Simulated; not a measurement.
# Zr: stress in a strained cell

Zr is deformed so: zz strain of +1 %. What stress and forces result, by LAPW, PAW and all-electron datasets made for the crystal?

Method: DFT LDA, scalar-relativistic.

## 1. The structure to begin with

It takes space group P6_3/mmc (No. 194, hexagonal). Conventional cell: a = 3.232 Å, b = 3.232 Å, c = 5.147 Å, α = 90.00°, β = 90.00°, γ = 120.00°. Zr (site symmetry -6m2) is surrounded by 12 Zr at 3.18 to 3.23 Å.

As a file:

```xyz
2
Lattice="3.2320 0.0000 0.0000 -1.6160 2.7990 0.0000 0.0000 0.0000 5.1470" Properties=species:S:1:pos:R:3 pbc="T T T"
Zr    0.0000    1.8660    1.2868
Zr    1.6160    0.9330    3.8603
```

Atoms are numbered in the order of the input: Zr1, Zr2.

## 2. The deformed structure

Space group P6_3/mmc before, P6_3/mmc after.

## 3. Full-potential LAPW

input.yaml reads:

```yaml
crystal:
  lattice:
    - [3.2319982225, 0.0, 0.0]
    - [-1.6159991112, 2.7989925656, 0.0]
    - [0.0, 0.0, 5.19847]
  atoms:
    - { symbol: Zr, position: [0.3333333333, 0.6666666667, 0.25] }
    - { symbol: Zr, position: [0.6666666667, 0.3333333333, 0.75] }
kpoints:
  mp_grid: { grid: [13, 13, 7] }
  band_path:
    path:
      - [0.0, 0.0, 0.0]
      - [0.5, 0.0, 0.0]
      - [0.3333333333, 0.3333333333, 0.0]
      - [0.0, 0.0, 0.0]
      - [0.0, 0.0, 0.5]
      - [0.5, 0.0, 0.5]
      - [0.3333333333, 0.3333333333, 0.5]
      - [0.0, 0.0, 0.5]
      - [0.5, 0.0, 0.5]
    npoints: 5
scf:
  occupations: { method: fermi_dirac, width: 0.03 }
hamiltonian:
  xc: lda
  pseudopotentials: { kind: all_electron, lapw: { basis_error: 0.00025 } }
output:
  forces: true
  stress: true
  eigenvalues: true
```

On the command line:

```console
$ dft run input.yaml --threads 1 --pin off --max-ram 3072MiB --backend cpu --events-out ev --progress --plain --runs-dir out
```

What it wrote (excerpt; [...] marks lines left out):

```text
LAPW: plane waves up to 7.211 Å⁻¹, error target 2.5e-4 eV per atom; small_component_spin mean_spin; Zr in spheres of 1.600 Å, 28 of its electrons in bands, Dirac shells []
[...]
Pseudopotentials: kind: all_electron
Pseudopotential: Zr, LAPW, valence charge 28, Koelling and Harmon's equation, gaussian nucleus
Functional definition: SPW92
[...]
Crystal: 2 atoms, lattice volume = 47.027 Å³
Basis set: ecut = 198.1330605254024 eV, 311 PW (Γ), exchange–correlation at level 2
Bands: 34, of which v1, the nominal top of the filled ones, is band 28 counted from 1 (27 counted from 0)
Symmetry: 24 space group operations
Space group: P63/mmc (ITA 194), of the structure as read, at distance tolerance 3.6e-5 Å
k-points: 84 of 1183
[...]
SCF iter   1: F=—  HF=-195641.847571 eV  |F-HF|=—  |Δ(HF+E_count)|=         —  Δρ=1.81e-2  dr2=1.44e-1  ethr=2.56e-4  ⟨swp⟩=2.8  Hψ=17875  notcnv=0
[...]
the basis was enlarged: its passes take 1.3 MiB over the memory plan, 1 of 1 planned eigensolver slots
[...]
SCF iter   8: F=-195641.661907 eV  HF=-195641.661907 eV  |F-HF|=1.35e-8  |Δ(HF+E_count)|=   8.29e-8  Δρ=1.10e-5  dr2=6.17e-8  ethr=9.46e-10  ⟨swp⟩=2.0  Hψ=8685  notcnv=0
[...]
NSCF: frozen V_eff on 41 k-points
SCF converged after 8 iterations
Free energy (F): -195641.661907 eV
[...]
E sigma→0 (E₀):  -195641.658393 eV
Entropy (-TS):   -0.007027 eV (-3.514 meV/atom)
Fermi energy:    15.338741 eV
[...]
--- Forces (eV/Å), atoms counted from 1 ---
  atom   1  Zr     0.00000000     0.00000000     0.00000000
  atom   2  Zr     0.00000000    -0.00000000    -0.00000000
[...]
--- Stress (GPa, compression-positive) ---
       -6.941517      -0.000000       0.000000
       -0.000000      -6.941517      -0.000000
        0.000000      -0.000000      -6.927487
  P = ⅓ Tr σ = -6.9368 GPa (-69.368 kbar)
--- Band table (eV; the first three rows and the last of 84) ---
[...]
```

Run time: 14 s. Hardware: 1 thread of Intel Xeon 6975P-C (Granite Rapids), shared host; peak memory 0.45 GiB.

Read from it: pressure -6.94 GPa; no gap.

## 4. PAW with frozen cores

input.yaml reads:

```yaml
crystal:
  lattice:
    - [3.2319982225, 0.0, 0.0]
    - [-1.6159991112, 2.7989925656, 0.0]
    - [0.0, 0.0, 5.19847]
  atoms:
    - { symbol: Zr, position: [0.3333333333, 0.6666666667, 0.25] }
    - { symbol: Zr, position: [0.6666666667, 0.3333333333, 0.75] }
kpoints:
  mp_grid: { grid: [13, 13, 7] }
scf:
  occupations: { method: fermi_dirac, width: 0.03 }
hamiltonian:
  xc: lda
  pseudopotentials: { kind: paw }
output:
  forces: true
  stress: true
  eigenvalues: true
  efg: { contact_densities: true }
```

On the command line:

```console
$ dft run input.yaml --threads 1 --pin off --max-ram 3072MiB --backend cpu --events-out ev --progress --plain --runs-dir out
```

What it wrote (excerpt; [...] marks lines left out):

```text
Zr: output.efg is read without spin–orbit coupling, which moves field gradients at and beside such atoms by some per cent and up to a factor of two; PAW files take it under magnetization.noncollinear and magnetization.spin_orbit
[...]
Pseudopotentials: kind: paw
Pseudopotential: Zr, paw, valence charge 12, recommended cutoff 420 eV (normal)
Functional definition: SPW92
[...]
Crystal: 2 atoms, lattice volume = 47.027 Å³
Basis set: ecut = 420 eV, 941 PW (Γ)
Bands: 16, of which v1, the nominal top of the filled ones, is band 12 counted from 1 (11 counted from 0)
Symmetry: 24 space group operations
Space group: P63/mmc (ITA 194), of the structure as read, at distance tolerance 3.6e-5 Å
k-points: 84 of 1183
[...]
SCF iter   1: F=—  HF=-8154.850777 eV  |F-HF|=—  |Δ(HF+E_count)|=         —  Δρ=5.55e-3  dr2=4.77e-3  ethr=1.77e-3  ⟨swp⟩=4.8  Hψ=5745  notcnv=0
[...]
  atom   1  Zr    -0.00000000     0.00000000     0.00000000
  atom   2  Zr     0.00000000    -0.00000000     0.00000000
[...]
--- Stress (GPa, compression-positive) ---
       -6.963404      -0.000000       0.000000
       -0.000000      -6.963404       0.000000
        0.000000       0.000000      -6.948425
  P = ⅓ Tr σ = -6.9584 GPa (-69.584 kbar)
--- PAW observables at the nuclei: V_zz in 10²¹ V/m², potentials from the cell's mean, atoms counted from 1 ---
  atom   1  Zr V_zz =    +3.451495   η = 0.0000   by run symmetry: allowed
            electrostatic potential = -5928.279770 V   contact ρ = 488393.000650 e/Å³
  atom   2  Zr V_zz =    +3.451495   η = 0.0000   by run symmetry: allowed
            electrostatic potential = -5928.279770 V   contact ρ = 488393.000650 e/Å³
--- Band table (eV; the first three rows and the last of 84) ---
  k-point 0: bands = ["-35.1425", "-34.9975", "-13.6928", "-12.8401", "-12.8401", "-12.7234", "-12.7075", "-12.7075", "7.9435", "10.5549", "14.4200", "14.4200", "14.4737", "14.7053", "15.0783", "15.0783"]
[...]
```

Wall time 2.1 s (1 thread of Intel Xeon 6975P-C (Granite Rapids), shared host); peak memory 0.42 GiB.

Result: pressure -6.96 GPa; no gap; Vzz Zr1 3.45 (η = 0.00) (10²¹ V/m²).

## 5. Datasets made for this crystal

Changes to input.yaml since step 4:

```diff
@@ -14,3 +14,3 @@
   xc: lda
-  pseudopotentials: { kind: paw }
+  pseudopotentials: { kind: all_electron, datasets: crystal }
 output:
```

On the command line:

```console
$ dft run input.yaml --threads 1 --pin off --max-ram 3072MiB --backend cpu --events-out ev --progress --plain --runs-dir out
```

What it wrote (excerpt; [...] marks lines left out):

```text
[...]
band count auto-derived: 21 (N_el = 24.0; filled up to band 12; 16 by the electrons, moments and atoms)
Zr: output.efg is read without spin–orbit coupling, which moves field gradients at and beside such atoms by some per cent and up to a factor of two; PAW files take it under magnetization.noncollinear and magnetization.spin_orbit
[...]
Pseudopotentials: kind: all_electron
Pseudopotential: Zr, paw, valence charge 12, recommended cutoff 240 eV (normal), Koelling and Harmon's equation, gaussian nucleus
Functional definition: SPW92
[...]
Crystal: 2 atoms, lattice volume = 47.027 Å³
Basis set: ecut = 240 eV, 391 PW (Γ)
Bands: 21, of which v1, the nominal top of the filled ones, is band 12 counted from 1 (11 counted from 0)
Symmetry: 24 space group operations
Space group: P63/mmc (ITA 194), of the structure as read, at distance tolerance 3.6e-5 Å
k-points: 84 of 1183
[...]
  atom   1  Zr    -0.00000000     0.00000000     0.00000000
  atom   2  Zr     0.00000000    -0.00000000    -0.00000000
[...]
--- Stress (GPa, compression-positive) ---
       -6.941972      -0.000000       0.000000
       -0.000000      -6.941972      -0.000000
        0.000000      -0.000000      -6.927877
  P = ⅓ Tr σ = -6.9373 GPa (-69.373 kbar)
--- PAW observables at the nuclei: V_zz in 10²¹ V/m², potentials from the cell's mean, atoms counted from 1 ---
  atom   1  Zr V_zz =    +3.474645   η = 0.0000   by run symmetry: allowed
            electrostatic potential = -5924.197391 V   contact ρ = 488449.827161 e/Å³
  atom   2  Zr V_zz =    +3.474645   η = 0.0000   by run symmetry: allowed
            electrostatic potential = -5924.197391 V   contact ρ = 488449.827161 e/Å³
--- Band table (eV; the first three rows and the last of 84) ---
  k-point 0: bands = ["-33.3812", "-33.2361", "-11.9335", "-11.0807", "-11.0807", "-10.9631", "-10.9480", "-10.9480", "9.6968", "12.3082", "16.1732", "16.1732", "16.2272", "16.4598", "16.8316", "16.8316", "17.4699", "17.4699", "19.7005"]
[...]
```

Wall time 5.2 s (1 thread of Intel Xeon 6975P-C (Granite Rapids), shared host); peak memory 0.44 GiB.

Result: pressure -6.94 GPa; no gap; Vzz Zr1 3.47 (η = 0.00) (10²¹ V/m²).

## 6. Stress and forces compared

Stress (GPa, compression positive):

```csv
method,xx,yy,zz,yz,xz,xy
LAPW,-6.94,-6.94,-6.93,0.00,0.00,0.00
PAW,-6.96,-6.96,-6.95,0.00,0.00,0.00
crystal datasets,-6.94,-6.94,-6.93,0.00,0.00,0.00
```

| method | pressure (GPa) | Vzz Zr1 (10²¹ V/m²) | SCF cycles, all passes |
| --- | --- | --- | --- |
| LAPW | -6.94 | – | 8 |
| PAW | -6.96 | 3.45 | 6 |
| crystal datasets | -6.94 | 3.47 | 7 |

## 7. Outcome

| quantity | value |
| --- | --- |
| pressure | LAPW -6.94, PAW -6.96, crystal datasets -6.94 GPa |
| largest shear or deviatoric stress (LAPW) | 0.01 GPa |

**Reading.** The largest part of the stress beyond the pressure is 0.01 GPa in size, in the zz component; the atoms are carried along and not relaxed. No run of the undeformed cell stands beside it, so the pressure holds what the given cell had before the change. PAW: stress within 0.02 GPa of LAPW. Crystal datasets: stress within 0.01 GPa of LAPW.
